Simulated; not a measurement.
# GaP: the cost of one run

Computed with an electronic-structure code (DFT PBEsol, scalar-relativistic, plane waves, PAW, unless a step's input says otherwise).

5 further runs of the same task are left out: 5 set aside as unsound or not needed.

## 1. The structure to begin with

Symmetry: F-43m, No. 216, cubic system. Conventional cell: a = 5.357 Å, b = 5.357 Å, c = 5.357 Å, α = 90.00°, β = 90.00°, γ = 90.00°. Zn (site symmetry -43m) is surrounded by 4 S at 2.32 Å. S (site symmetry -43m) has 4 Zn at 2.32 Å in its first shell of neighbours.

Structure file:

```cif
data_structure
_symmetry_space_group_name_H-M 'F-43m'
_symmetry_Int_Tables_number 216
_cell_length_a 5.3565
_cell_length_b 5.3565
_cell_length_c 5.3565
_cell_angle_alpha 90.000
_cell_angle_beta 90.000
_cell_angle_gamma 90.000
_cell_volume 153.69
loop_
_atom_site_label
_atom_site_type_symbol
_atom_site_symmetry_multiplicity
_atom_site_Wyckoff_symbol
_atom_site_fract_x
_atom_site_fract_y
_atom_site_fract_z
_atom_site_occupancy
Zn1 Zn 4 a 0.00000 0.00000 0.00000 1
S1 S 4 c 0.25000 0.25000 0.25000 1
```

It is the result of an earlier relaxation at this level (volume 19.21 Å³/atom; gap on the mesh: 2.09 eV).

## 2. The film's bulk: GaP

Relaxed beforehand at this level: -2242.0274 eV/atom, gap on the mesh 1.50 eV.

```cif
data_structure
_symmetry_space_group_name_H-M 'P 1'
_symmetry_Int_Tables_number 1
_cell_length_a 3.8456
_cell_length_b 3.8456
_cell_length_c 3.8456
_cell_angle_alpha 60.000
_cell_angle_beta 60.000
_cell_angle_gamma 60.000
_cell_volume 40.21
loop_
_atom_site_label
_atom_site_type_symbol
_atom_site_fract_x
_atom_site_fract_y
_atom_site_fract_z
_atom_site_occupancy
Ga1 Ga 0.00000 0.00000 0.00000 1
P1 P 0.75000 0.75000 0.75000 1
```


## 3. The film's bulk on the base's lattice

The (110) plane of GaP is fitted to the (110) plane of ZnS, a strain of -1.5 % along x and -1.5 % along y; the third vector and the atoms relax.

input.yaml

```yaml
crystal:
  lattice:
    - [3.7876303076, 0.0, 0.0]
    - [0.0, 5.3565181502, 0.0]
    - [1.8938151538, -2.6782590751, 1.9581287784]
  atoms:
    - { symbol: Ga, position: [0.0, 0.0, 0.0] }
    - { symbol: P, position: [0.5, 0.75, 0.0] }
basis:
  ecutwfc: 420
kpoints:
  mp_grid: { grid: [7, 5, 13] }
hamiltonian:
  xc: pbesol
scf:
  occupations: { method: gaussian, width: 0.02 }
output:
  forces: true
  stress: true
  eigenvalues: true
relax:
  adjacent_minimum: "off"
  f_tol: 0.01
  max_steps: 50
  cell: { fix: [a, b, gamma], stress_tol: 0.1 }
```

The run is started by

```console
$ dft run input.yaml --threads 2 --pin off --max-ram 5120MiB --backend cpu --events-out ev --progress --plain --runs-dir out
```

**Question.** How long does this run take on 2 threads of Intel Xeon 6975P-C (Granite Rapids), shared host, and how much memory does it need?

About 15 s, with a peak of 0.53 GiB.
